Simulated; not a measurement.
# A point defect in SiC: O interstitial

What does an O interstitial cost in SiC, and how do its neighbours move? It is set in a cell of 32 host atoms, in the charges 0, -1, -2.

Method: DFT PBE, scalar-relativistic, plane waves, PAW.

3 further runs of the same task are left out: 3 set aside as unsound or not needed.

**1. The starting structure**

It takes space group F-43m (No. 216, cubic). Conventional cell: a = 4.380 Å, b = 4.380 Å, c = 4.380 Å, α = 90.00°, β = 90.00°, γ = 90.00°. Si (site symmetry -43m) has 4 C at 1.90 Å in its first shell of neighbours. Around C (site symmetry -43m) lie 4 Si at 1.90 Å.

As a file:

```cif
data_structure
_symmetry_space_group_name_H-M 'P 1'
_symmetry_Int_Tables_number 1
_cell_length_a 3.0969
_cell_length_b 3.0969
_cell_length_c 3.0969
_cell_angle_alpha 60.000
_cell_angle_beta 60.000
_cell_angle_gamma 60.000
_cell_volume 21.00
loop_
_atom_site_label
_atom_site_type_symbol
_atom_site_fract_x
_atom_site_fract_y
_atom_site_fract_z
_atom_site_occupancy
Si1 Si 0.25000 0.25000 0.25000 1
C1 C 0.00000 0.00000 0.00000 1
```

It goes back to an entry of the Materials Project.

It is the result of an earlier relaxation at this level (volume 10.50 Å³/atom; gap on the mesh: 1.37 eV).

The host's static dielectric tensor, from an earlier linear-response run, has a mean of 10.39.

The perfect supercell (rows -1 3 -1; -1 -1 3; 3 -1 -1 in vectors of this cell) comes from an earlier run at this level (32 atoms, E(σ→0) -14194.5292 eV, gap 2.69 eV on its own mesh).

**2. The defect cell**

The extra atom is put at (0.750, 0.750, 0.750) of the supercell, the middle of a void of radius 1.90 Å. A small random displacement (spread 0.06 Å) lets the symmetry of the site break. Its neighbours are 4 C at 1.90 Å, 6 Si at 2.19 Å.

**3. Relaxing the defect, charge 0**

The input, input.yaml:

```yaml
crystal:
  lattice:
    - [4.3797259415, -4.3797259415, 4.3797259415]
    - [4.3797259415, 4.3797259415, -4.3797259415]
    - [-4.3797259415, 4.3797259415, 4.3797259415]
  atoms:
    - { symbol: Si, position: [0.5, 0.0, 0.25] }
    - { symbol: Si, position: [0.75, 0.75, 0.25] }
    - { symbol: Si, position: [0.0, 0.5, 0.25] }
    - { symbol: Si, position: [0.25, 0.0, 0.5] }
    - { symbol: Si, position: [0.25, 0.25, 0.25] }
    - { symbol: Si, position: [0.497389726, 0.7506069729, 0.5088596466] }
    - { symbol: Si, position: [0.7506212824, 0.5000478569, 0.5069200854] }
    - { symbol: Si, position: [0.0081009428, -0.0032520725, 0.7409530033] }
    - { symbol: Si, position: [0.0, 0.25, 0.5] }
    - { symbol: Si, position: [0.25, 0.75, 0.75] }
    - { symbol: Si, position: [0.5015941293, 0.497923591, 0.7655600314] }
    - { symbol: Si, position: [0.7508224561, 0.0024775929, -0.0144828217] }
    - { symbol: Si, position: [0.75, 0.25, 0.75] }
    - { symbol: Si, position: [-0.012184531, 0.7394259908, -0.0099017606] }
    - { symbol: Si, position: [0.25, 0.5, 0.0] }
    - { symbol: Si, position: [0.5, 0.25, 0.0] }
    - { symbol: C, position: [0.5, 0.0, 0.5] }
    - { symbol: C, position: [0.7503543708, 0.7478301383, 0.4962257871] }
    - { symbol: C, position: [0.0, 0.5, 0.5] }
    - { symbol: C, position: [0.25, 0.0, 0.75] }
    - { symbol: C, position: [0.25, 0.25, 0.5] }
    - { symbol: C, position: [0.4902141874, 0.7614830731, 0.7452998551] }
    - { symbol: C, position: [0.7508665778, 0.5113894942, 0.7576255149] }
    - { symbol: C, position: [0.011452569, 0.0028216483, 0.0012207412] }
    - { symbol: C, position: [0.0, 0.25, 0.75] }
    - { symbol: C, position: [0.25, 0.75, 0.0] }
    - { symbol: C, position: [0.5, 0.5, 0.0] }
    - { symbol: C, position: [0.75, 0.0, 0.25] }
    - { symbol: C, position: [0.75, 0.25, 0.0] }
    - { symbol: C, position: [0.0, 0.75, 0.25] }
    - { symbol: C, position: [0.25, 0.5, 0.25] }
    - { symbol: C, position: [0.5, 0.25, 0.25] }
    - { symbol: O, position: [0.7617571316, 0.7715248685, 0.7449577612] }
  host:
    lattice:
      - [0.0, 2.1898629708, 2.1898629708]
      - [2.1898629708, 0.0, 2.1898629708]
      - [2.1898629708, 2.1898629708, 0.0]
    atoms:
      - { symbol: Si, position: [0.25, 0.25, 0.25] }
      - { symbol: C, position: [0.0, 0.0, 0.0] }
basis:
  ecutwfc: 420
  xc_grid: 2
kpoints:
  mp_grid: { grid: [2, 2, 2], shift: [0.5, 0.5, 0.5] }
hamiltonian:
  xc: pbe
scf:
  occupations: { method: gaussian, width: 0.01 }
output:
  forces: true
  stress: false
  eigenvalues: true
  charged_corrections:
    defect_position: [0.75, 0.75, 0.75]
    epsilon: [[10.3878, 0.0, 0.0], [0.0, 10.3878, 0.0], [0.0, 0.0, 10.3878]]
relax:
  adjacent_minimum: "off"
  f_tol: 0.025
  max_steps: 45
```

Command:

```sh
$ dft run input.yaml --threads 4 --pin off --max-ram 10240MiB --backend cpu --events-out ev --progress --plain --runs-dir out
```

What it wrote (excerpt; [...] marks lines left out):

```text
Warning: RAYON_NUM_THREADS=4 ignored (pool sized by the plan → 4); use --threads N
[...]
Pseudopotentials: kind: paw
Pseudopotential: Si, paw, valence charge 4, recommended cutoff 420 eV (normal), Si.paw
Pseudopotential: C, paw, valence charge 4, recommended cutoff 420 eV (normal), C.paw
Pseudopotential: O, paw, valence charge 6, recommended cutoff 420 eV (normal), O.paw
Functional definition: PBE
[...]
Crystal: 33 atoms, lattice volume = 336.048 Å³
Basis set: ecut = 420 eV, 6603 PW (Γ), exchange–correlation on 108×108×108 points (8 copies of the dense FFT grid, shifted against one another)
Bands: 100, of which v1, the nominal top of the filled ones, is band 67 counted from 1 (66 counted from 0)
Symmetry: 1 space group operations
[...]
relax step  13: F+E_penalty+E_count = -14758.10024739 eV  Δ(F+E_penalty+E_count) = -9.378e-5 eV  max|allowed force component| = 3.211e-2 eV/Å  Δτ_max = 0.0266 Å  (6 SCF iters, accepted)
relax step  14: F+E_penalty+E_count = -14758.10025873 eV  Δ(F+E_penalty+E_count) = -1.134e-5 eV  max|allowed force component| = 3.885e-2 eV/Å  Δτ_max = 0.0155 Å  (5 SCF iters, accepted)
relax step  15: F+E_penalty+E_count = -14758.10031616 eV  Δ(F+E_penalty+E_count) = -5.742e-5 eV  max|allowed force component| = 4.702e-3 eV/Å  Δτ_max = 0.0065 Å  (4 SCF iters, dr2 threshold 1.51e-6 eV, accepted)
[...]
SCF iter   2: F=-14758.100316 eV  HF=-14758.100316 eV  |F-HF|=2.21e-8  |Δ(HF+E_count)|=   3.77e-6  Δρ=5.74e-6  dr2=6.64e-8  ethr=7.46e-11  ⟨swp⟩=3.0  Hψ=1334  notcnv=0
[...]
```

**4. The output, continued: O interstitial, charge +0, atoms relaxed at the host's cell**

Output, continued (excerpt; [...] marks lines left out):

```text
relax step  16: F+E_penalty+E_count = -14758.10031621 eV  Δ(F+E_penalty+E_count) = -4.911e-8 eV  max|allowed force component| = 4.616e-3 eV/Å  Δτ_max = 0.0000 Å  (2 SCF iters, accepted)
SCF converged after 2 iterations
Free energy (F): -14758.100316 eV
[...]
E sigma→0 (E₀):  -14758.100316 eV
Fermi energy:    10.587853 eV
[...]
--- Forces (eV/Å), atoms counted from 1 ---
  atom   1  Si    -0.00050834    -0.00005682     0.00039342
[...]
    - { symbol: C, position: [0.7463776051216582, 0.24446460837248823, 0.0008052823969315615] }
    - { symbol: C, position: [-0.001774327748537391, 0.7462046020556772, 0.2516484271703875] }
    - { symbol: C, position: [0.23480757615590636, 0.49133997231870774, 0.2477080879199923] }
    - { symbol: C, position: [0.4946779590575954, 0.23813524925640303, 0.2477260892325474] }
    - { symbol: O, position: [0.8002576158672081, 0.8802330400716913, 0.6373707269649005] }
```

Run time: 67 s. Hardware: 4 threads of AMD EPYC 7B13 (Zen 3), shared host; peak memory 0.98 GiB.

Step by step:

| step | energy from step 1 (eV/cell) | largest force component (eV/Å) |
| --- | --- | --- |
| 1 | 0.0000 | 5.2416 |
| 2 | -2.0109 | 3.7669 |
| 3 | -3.5006 | 3.1247 |
| 4 | -4.6663 | 2.6053 |
| 5 | -6.0254 | 2.7496 |
| 6 | -7.2079 | 1.5027 |
| 7 | -7.5167 | 0.5595 |
| 8x | -7.5147 | 0.5370 |
| 9 | -7.5351 | 0.3829 |
| 10 | -7.5427 | 0.1743 |
| 11 | -7.5488 | 0.0502 |
| 12 | -7.5496 | 0.0169 |
| 13 | -7.5497 | 0.0321 |
| 14 | -7.5497 | 0.0389 |
| 15 | -7.5497 | 0.0047 |
| 16 | -7.5497 | 0.0046 |

Step 1 is the start. Step 16 solves the same geometry again. 1 step was tried and not accepted (8; marked x where the table lists them).

Largest move: O33, 1.37 Å.

**5. Relaxing the defect, charge -1**

The start comes from the relaxed geometry of the nearest charge.

The input, input.yaml:

```yaml
crystal:
  lattice:
    - [4.3797259415, -4.3797259415, 4.3797259415]
    - [4.3797259415, 4.3797259415, -4.3797259415]
    - [-4.3797259415, 4.3797259415, 4.3797259415]
  atoms:
    - { symbol: Si, position: [0.4989515361, -0.0047002587, 0.2533305327] }
    - { symbol: Si, position: [0.7417548657, 0.7374276289, 0.2358104881] }
    - { symbol: Si, position: [-0.0077526627, 0.4937687978, 0.2501171604] }
    - { symbol: Si, position: [0.2477625794, -0.0029664913, 0.5021261562] }
    - { symbol: Si, position: [0.2558086343, 0.2546064819, 0.2665826819] }
    - { symbol: Si, position: [0.4814610319, 0.7363170688, 0.4951750556], spin: 0.091 }
    - { symbol: Si, position: [0.7418154783, 0.4793332697, 0.4956878364], spin: 0.091 }
    - { symbol: Si, position: [0.0529905273, 0.0542841321, 0.8089498093], spin: 0.091 }
    - { symbol: Si, position: [0.0031079921, 0.2485600045, 0.5070852646] }
    - { symbol: Si, position: [0.2477138431, 0.7457295081, 0.7534012991] }
    - { symbol: Si, position: [0.4994657996, 0.4963934377, 0.7564246625], spin: 0.091 }
    - { symbol: Si, position: [0.7514074422, -0.0018327868, -0.0001736875], spin: 0.091 }
    - { symbol: Si, position: [0.7511582419, 0.2478238092, 0.7537686251] }
    - { symbol: Si, position: [-0.0005587526, 0.7475830053, 0.0019478306], spin: 0.091 }
    - { symbol: Si, position: [0.255749126, 0.5100971057, 0.0109103721] }
    - { symbol: Si, position: [0.5015467585, 0.2465797, 0.002955049] }
    - { symbol: C, position: [0.4975139502, -0.0043583853, 0.5020207993] }
    - { symbol: C, position: [0.6919276291, 0.6839018147, 0.4397554009], spin: 0.091 }
    - { symbol: C, position: [-0.0018095874, 0.4952761983, 0.5025344547] }
    - { symbol: C, position: [0.2494722754, -0.0028290264, 0.7535415938] }
    - { symbol: C, position: [0.2526415364, 0.2493832524, 0.509006351] }
    - { symbol: C, position: [0.4944907306, 0.7490709895, 0.7506098928], spin: 0.091 }
    - { symbol: C, position: [0.750890963, 0.5032785983, 0.7552176256], spin: 0.091 }
    - { symbol: C, position: [0.0172456013, 0.0111896267, 0.0275819341], spin: 0.091 }
    - { symbol: C, position: [0.0136908997, 0.2706260991, 0.7665448097] }
    - { symbol: C, position: [0.2525697343, 0.7525290385, 0.0057111044] }
    - { symbol: C, position: [0.494757594, 0.4914311139, -0.0053563327] }
    - { symbol: C, position: [0.7506381591, -0.0033757645, 0.2561964853] }
    - { symbol: C, position: [0.7463776051, 0.2444646084, 0.0008052824] }
    - { symbol: C, position: [-0.0017743277, 0.7462046021, 0.2516484272] }
    - { symbol: C, position: [0.2348075762, 0.4913399723, 0.2477080879] }
    - { symbol: C, position: [0.4946779591, 0.2381352493, 0.2477260892] }
    - { symbol: O, position: [0.8037847553, 0.8866905006, 0.6358580553], spin: 0.091 }
  host:
    lattice:
      - [0.0, 2.1898629708, 2.1898629708]
      - [2.1898629708, 0.0, 2.1898629708]
      - [2.1898629708, 2.1898629708, 0.0]
    atoms:
      - { symbol: Si, position: [0.25, 0.25, 0.25] }
      - { symbol: C, position: [0.0, 0.0, 0.0] }
total_charge: -1
basis:
  ecutwfc: 420
  xc_grid: 2
kpoints:
  mp_grid: { grid: [2, 2, 2], shift: [0.5, 0.5, 0.5] }
hamiltonian:
  xc: pbe
scf:
  occupations: { method: gaussian, width: 0.01 }
output:
  forces: true
  stress: false
  eigenvalues: true
  populations: true
  charged_corrections:
    defect_position: [0.75, 0.75, 0.75]
    epsilon: [[10.3878, 0.0, 0.0], [0.0, 10.3878, 0.0], [0.0, 0.0, 10.3878]]
  write_density: true
  write_potential: true
  elf: true
  volumetric_format: npy
magnetization:
  spin_polarized: true
relax:
  adjacent_minimum: "off"
  f_tol: 0.025
  max_steps: 45
```

Command:

```sh
$ dft run input.yaml --threads 4 --pin off --max-ram 10240MiB --backend cpu --events-out ev --progress --plain --runs-dir out
```

What it wrote (excerpt; [...] marks lines left out):

```text
Warning: RAYON_NUM_THREADS=4 ignored (pool sized by the plan → 4); use --threads N
[...]
[... 5 set-up lines as earlier in the session ...]
[...]
Crystal: 33 atoms, lattice volume = 336.048 Å³
[...]
relax step   4: F+E_penalty+E_count = -14746.52336679 eV  Δ(F+E_penalty+E_count) = -4.201e-4 eV  max|allowed force component| = 5.370e-2 eV/Å  Δτ_max = 0.0080 Å  (5 SCF iters, dr2 threshold 6.87e-7 eV, accepted)
[...]
spin=Collinear: Resta preconditioning applied to the charge; magnetization (m = ρ↑ − ρ↓) channel mixes plain (no charge-response kernel on spin).
SCF iter   2: F=—  HF=-14746.524033 eV  |F-HF|=—  |Δ(HF+E_count)|=   3.20e-4  Δρ=4.34e-4 (↑4.34e-4 ↓4.31e-4)  dr2=1.21e-3  dr2_m=6.37e-6  M=0.500 μB ∫|m|=0.529 μB  β_m=0.62  ethr=1.98e-6  ⟨swp⟩=1.2  Hψ=946  notcnv=0  defer=235
```

[end of part 1 of 4]
